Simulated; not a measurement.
# Ba: single points about a listed cell, part 2 of 2

A set of self-consistent runs on Ba under further strains and shifts, swapped elements, other functionals, to map its energy surface near the listed cell.

DFT PBEsol, scalar-relativistic, plane waves, PAW. Earlier steps stand in the parts before.

## Step 7: Variant: ecutwfc 600 eV, occupations.method tetrahedron, width left out

input.yaml

```yaml
crystal:
  lattice:
    - [3.8007412369, 0.0, 0.0]
    - [0.0, 3.8007412369, 0.0]
    - [0.0, 0.0, 3.8007412369]
  atoms:
    - { symbol: Sr, position: [0.0, 0.0, 0.0] }
basis:
  ecutwfc: "600 eV"
kpoints:
  mp_grid: { grid: [12, 12, 12] }
hamiltonian:
  xc: pbesol
scf:
  occupations: { method: tetrahedron }
output:
  forces: true
  eigenvalues: true
  stress: true
```

Run with:

```bash
dft run input.yaml --threads 1 --pin off --max-ram 1331MiB --backend cpu --events-out ev --progress --plain --runs-dir out
```

The log of the run, cut to the lines that bear on the results:

```text
Warning: output.forces, output.stress, relax.cell or npt_langevin: where a Kohn–Sham band that disperses or a degenerate level is filled in part under the method tetrahedron, the forces or the stress that this run publishes need not agree with its energy (scf.occupations.method in the [...]
Warning: RAYON_NUM_THREADS=1 ignored (pool sized by the plan → 1); use --threads N
[...]
Pseudopotentials: kind: paw
Pseudopotential: Sr, paw, valence charge 10, recommended cutoff 420 eV (normal), Sr.paw
Functional definition: PBEsol
[...]
Crystal: 1 atoms, lattice volume = 54.904 Å³
Basis set: ecut = 600 eV, 1839 PW (Γ), exchange–correlation on 64×64×64 points (8 copies of the dense FFT grid, shifted against one another)
Bands: 9, of which v1, the nominal top of the filled ones, is band 5 counted from 1 (4 counted from 0)
Symmetry: 48 space group operations
Space group: Pm-3m (ITA 221), of the structure as read, at distance tolerance 3.8e-5 Å
k-points: 84 of 1728
[...]
SCF iter   1: F=—  HF=-3491.824083 eV  |F-HF|=—  |Δ(HF+E_count)|=         —  Δρ=1.71e-3  dr2=2.45e-3  ethr=1.77e-3  ⟨swp⟩=7.3  Hψ=7006  notcnv=0
[...]
SCF iter   5: F=-3491.824695 eV  HF=-3491.824695 eV  |F-HF|=1.46e-8  |Δ(HF+E_count)|=   6.84e-6  Δρ=1.44e-5  dr2=4.84e-8  ethr=1.00e-9  ⟨swp⟩=4.1  Hψ=3869  notcnv=0
[...]
SCF converged after 5 iterations
Stability not checked: this state was not tested for a lower state beside it, because cold or Methfessel-Paxton smearing, or corrected tetrahedra, fill the levels in a way that the test cannot read (fill_not_monotonic; see scf.lower_state_search)
Free energy (F): -3491.824695 eV
[...]
E sigma→0 (E₀):  -3491.824695 eV
Entropy (-TS):   -0.000045 eV (-0.045 meV/atom)
Fermi energy:    4.853085 eV
[...]
--- Forces (eV/Å), atoms counted from 1 ---
  atom   1  Sr    -0.00000000    -0.00000000     0.00000000
[...]
--- Stress (GPa, compression-positive) ---
       -0.386158       0.000000       0.000000
        0.000000      -0.386158       0.000000
        0.000000       0.000000      -0.386158
  P = ⅓ Tr σ = -0.3862 GPa (-3.862 kbar)
--- Band table (eV; the first three rows and the last of 84) ---
  k-point 0: bands = ["-31.8343", "-13.6858", "-13.6858", "-13.6858", "1.3800", "5.5346", "5.5346", "9.9427", "9.9427"]
[...]
```

It took 6.3 s on 1 thread of an x86-64 CPU, shared host; peak memory 0.37 GiB.

| run | ending | energy change | pressure (GPa) | gap (eV) | force (eV/Å) | cycles | time |
| --- | --- | --- | --- | --- | --- | --- | --- |
| step 6 | converged | 0 | -0.3 | 0.00 | 0.00 | 6 | 5.5 s |
| variant | converged | +3.8 meV/atom (σ→0) | -0.4 | 0.00 | 0.00 | 5 | 6.3 s |

Changing the cutoff and smearing moves the energy by +3.8 meV/atom (σ→0 values). More than one kind of setting changed, and this run alone doesn't tell their shares apart.

## Step 8: A change within a subgroup

Against the listed cell: strain xx, yy, zz, yz, xz, xy = +1.2, +2.7, +1.2, +0.0, +0.0, +0.0 %.

input.yaml

```yaml
crystal:
  lattice:
    - [3.9629671781, 0.0, 0.0]
    - [0.0, 4.0217329412, 0.0]
    - [0.0, 0.0, 3.9629671781]
  atoms:
    - { symbol: Ba, position: [0.0, 0.0, 0.0] }
basis:
  ecutwfc: 420
kpoints:
  mp_grid: { grid: [10, 10, 10] }
hamiltonian:
  xc: pbesol
scf:
  occupations: { method: gaussian, width: 0.1 }
output:
  forces: true
  stress: true
  eigenvalues: true
```

Run with:

```bash
dft run input.yaml --threads 1 --pin off --max-ram 1331MiB --backend cpu --events-out ev --progress --plain --runs-dir out
```

The log of the run, cut to the lines that bear on the results:

```text
Warning: RAYON_NUM_THREADS=1 ignored (pool sized by the plan → 1); use --threads N
[...]
[... 1 set-up line as earlier in the session ...]
Pseudopotential: Ba, paw, valence charge 10, recommended cutoff 420 eV (normal), Ba.paw
[... 1 set-up line as earlier in the session ...]
[...]
Crystal: 1 atoms, lattice volume = 63.162 Å³
Basis set: ecut = 420 eV, 1221 PW (Γ), exchange–correlation on 54×54×54 points (8 copies of the dense FFT grid, shifted against one another)
Bands: 9, of which v1, the nominal top of the filled ones, is band 5 counted from 1 (4 counted from 0)
Symmetry: 16 space group operations
Space group: P4/mmm (ITA 123), of the structure as read, at distance tolerance 4.0e-5 Å
k-points: 126 of 1000
[...]
SCF iter   1: F=—  HF=-5862.294706 eV  |F-HF|=—  |Δ(HF+E_count)|=         —  Δρ=1.69e-3  dr2=3.76e-3  ethr=1.77e-3  ⟨swp⟩=7.2  Hψ=10845  notcnv=0
[...]
SCF iter   7: F=-5862.293747 eV  HF=-5862.293747 eV  |F-HF|=1.42e-8  |Δ(HF+E_count)|=   1.26e-7  Δρ=5.62e-6  dr2=2.45e-8  ethr=1.00e-9  ⟨swp⟩=6.2  Hψ=6857  notcnv=0
[...]
SCF converged after 7 iterations
Free energy (F): -5862.293747 eV
[...]
E sigma→0 (E₀):  -5862.291285 eV
Entropy (-TS):   -0.004925 eV (-4.925 meV/atom)
Fermi energy:    5.639994 eV
[...]
--- Forces (eV/Å), atoms counted from 1 ---
  atom   1  Ba    -0.00000000    -0.00000000     0.00000000
[...]
--- Stress (GPa, compression-positive) ---
       -0.716637      -0.000000      -0.000000
       -0.000000      -1.077328      -0.000000
       -0.000000      -0.000000      -0.716637
  P = ⅓ Tr σ = -0.8369 GPa (-8.369 kbar)
--- Band table (eV; the first three rows and the last of 126) ---
  k-point 0: bands = ["-23.5183", "-8.3727", "-8.3360", "-8.3360", "3.0400", "5.6602", "5.6658", "10.3838", "10.3838"]
[...]
```

It took 18 s on 1 thread of an x86-64 CPU, shared host; peak memory 0.41 GiB.

## Step 9: Another functional, on a distorted cell: LDA

Against the listed cell: strain xx, yy, zz, yz, xz, xy = +4.9, +4.9, +4.9, +0.0, +0.0, +0.0 %.

input.yaml

```yaml
crystal:
  lattice:
    - [4.1083928532, 0.0, 0.0]
    - [0.0, 4.1083928532, 0.0]
    - [0.0, 0.0, 4.1083928532]
  atoms:
    - { symbol: Ba, position: [0.0, 0.0, 0.0] }
basis:
  ecutwfc: 420
kpoints:
  mp_grid: { grid: [12, 12, 12] }
hamiltonian:
  xc: lda
scf:
  occupations: { method: gaussian, width: 0.1 }
output:
  forces: true
  stress: true
  eigenvalues: true
```

Run with:

```bash
dft run input.yaml --threads 1 --pin off --max-ram 1331MiB --backend cpu --events-out ev --progress --plain --runs-dir out
```

The log of the run, cut to the lines that bear on the results:

```text
Warning: RAYON_NUM_THREADS=1 ignored (pool sized by the plan → 1); use --threads N
[...]
[... 2 set-up lines as earlier in the session ...]
Functional definition: SPW92
[...]
Crystal: 1 atoms, lattice volume = 69.345 Å³
Basis set: ecut = 420 eV, 1357 PW (Γ)
Bands: 9, of which v1, the nominal top of the filled ones, is band 5 counted from 1 (4 counted from 0)
[... 1 set-up line as earlier in the session ...]
Space group: Pm-3m (ITA 221), of the structure as read, at distance tolerance 4.1e-5 Å
k-points: 84 of 1728
[...]
SCF iter   1: F=—  HF=-5779.184154 eV  |F-HF|=—  |Δ(HF+E_count)|=         —  Δρ=2.77e-3  dr2=2.58e-3  ethr=1.77e-3  ⟨swp⟩=7.6  Hψ=7432  notcnv=0
[...]
SCF iter   6: F=-5779.183452 eV  HF=-5779.183452 eV  |F-HF|=3.37e-11  |Δ(HF+E_count)|=  9.09e-11  Δρ=7.06e-7  dr2=1.34e-10  ethr=3.41e-11  ⟨swp⟩=2.2  Hψ=3048  notcnv=0
[...]
SCF converged after 6 iterations
Free energy (F): -5779.183452 eV
[...]
E sigma→0 (E₀):  -5779.181372 eV
Entropy (-TS):   -0.004159 eV (-4.159 meV/atom)
Fermi energy:    4.838877 eV
[...]
--- Forces (eV/Å), atoms counted from 1 ---
  atom   1  Ba     0.00000000     0.00000000     0.00000000
[...]
--- Stress (GPa, compression-positive) ---
       -1.688987      -0.000000       0.000000
       -0.000000      -1.688987       0.000000
        0.000000       0.000000      -1.688987
  P = ⅓ Tr σ = -1.6890 GPa (-16.890 kbar)
--- Band table (eV; the first three rows and the last of 84) ---
  k-point 0: bands = ["-24.4562", "-9.3083", "-9.3083", "-9.3083", "2.2819", "4.8809", "4.8809", "9.1749", "9.1749"]
[...]
```

Wall time 12 s (1 thread of an x86-64 CPU, shared host); peak memory 0.38 GiB.

## Step 10: Changed: mp_grid.grid [8, 8, 8], pseudopotentials.kind paw, pseudopotentials.source jth, accuracy medium, ecutwfc left out

input.yaml

```yaml
crystal:
  lattice:
    - [4.1083928532, 0.0, 0.0]
    - [0.0, 4.1083928532, 0.0]
    - [0.0, 0.0, 4.1083928532]
  atoms:
    - { symbol: Ba, position: [0.0, 0.0, 0.0] }
kpoints:
  mp_grid: { grid: [8, 8, 8] }
hamiltonian:
  xc: lda
  pseudopotentials: { kind: paw, source: jth }
scf:
  occupations: { method: gaussian, width: 0.1 }
output:
  forces: true
  eigenvalues: true
  stress: true
accuracy: medium
```

Run with:

```bash
dft run input.yaml --threads 1 --pin off --max-ram 1331MiB --backend cpu --events-out ev --progress --plain --runs-dir out
```

The log of the run, cut to the lines that bear on the results:

```text
Warning: <dir> the checks of this Ba dataset prove no rule for summing its radial tables, as where they were carried onto another mesh than they were made on, and Gregory's rule is taken, under which a leading mesh point left out moves its sums only by what lay on the interval it spanned. [...]
Warning: RAYON_NUM_THREADS=1 ignored (pool sized by the plan → 1); use --threads N
[...]
[... 1 set-up line as earlier in the session ...]
Pseudopotential: Ba, paw, valence charge 10, recommended cutoff 660 eV (normal), Ba.paw
[... 1 set-up line as earlier in the session ...]
[...]
Crystal: 1 atoms, lattice volume = 69.345 Å³
Basis set: ecut = 660 eV, 2721 PW (Γ)
Bands: 9, of which v1, the nominal top of the filled ones, is band 5 counted from 1 (4 counted from 0)
[... 2 set-up lines as earlier in the session ...]
k-points: 35 of 512
[...]
SCF iter   1: F=—  HF=-5762.823999 eV  |F-HF|=—  |Δ(HF+E_count)|=         —  Δρ=2.48e-2  dr2=1.79e-1  ethr=3.10e-3  ⟨swp⟩=6.4  Hψ=2558  notcnv=0
[...]
SCF iter   6: F=-5762.745087 eV  HF=-5762.745087 eV  |F-HF|=8.19e-12  |Δ(HF+E_count)|=   9.52e-9  Δρ=6.54e-7  dr2=5.16e-11  ethr=6.28e-10  ⟨swp⟩=2.8  Hψ=1013  notcnv=0
[...]
SCF converged after 6 iterations
Free energy (F): -5762.745087 eV
[...]
E sigma→0 (E₀):  -5762.742357 eV
Entropy (-TS):   -0.005461 eV (-5.461 meV/atom)
Fermi energy:    4.871691 eV
[...]
--- Forces (eV/Å), atoms counted from 1 ---
  atom   1  Ba    -0.00000000    -0.00000000    -0.00000000
[...]
--- Stress (GPa, compression-positive) ---
       -1.649631      -0.000000      -0.000000
        0.000000      -1.649631       0.000000
       -0.000000       0.000000      -1.649631
  P = ⅓ Tr σ = -1.6496 GPa (-16.496 kbar)
--- Band table (eV; the first three rows and the last of 35) ---
  k-point 0: bands = ["-24.4147", "-9.2661", "-9.2661", "-9.2661", "2.3337", "4.9340", "4.9340", "9.2279", "9.2279"]
[...]
```

Run time: 7.5 s. Hardware: 1 thread of an x86-64 CPU, shared host; peak memory 0.36 GiB.

| run | ending | energy change | pressure (GPa) | gap (eV) | force (eV/Å) | cycles | time |
| --- | --- | --- | --- | --- | --- | --- | --- |
| step 9 | converged | - | -1.7 | 0.00 | 0.00 | 6 | 12 s |
| variant | converged | not comparable | -1.6 | 0.00 | 0.00 | 6 | 7.5 s |

After a change of potentials the difference of the totals has no physical meaning; pressure, gap, moments and forces, where computed, barely move. Cost: 7.5 s against 12 s.

## Step 11: Results

What follows sums up all 2 parts.

```
step                                          case  energy (meV/atom)  pressure (GPa)  largest force (eV/Å)  gap on the mesh (eV)
   3   one element swapped, cell strained: Ba → Sr                n/a             1.3                  0.00                  0.00
   6   one element swapped, cell strained: Ba → Sr                n/a            -0.3                  0.00                  0.00
   8                    a change within a subgroup               +0.0            -0.8                  0.00                  0.00
   9  another functional, on a distorted cell: LDA                n/a            -1.7                  0.00                  0.00
```

Energies are counted from step 8, with the smearing taken to zero. Other atoms or functionals have another zero of energy (n/a). A gap of 0.00 means none on the mesh at this level.
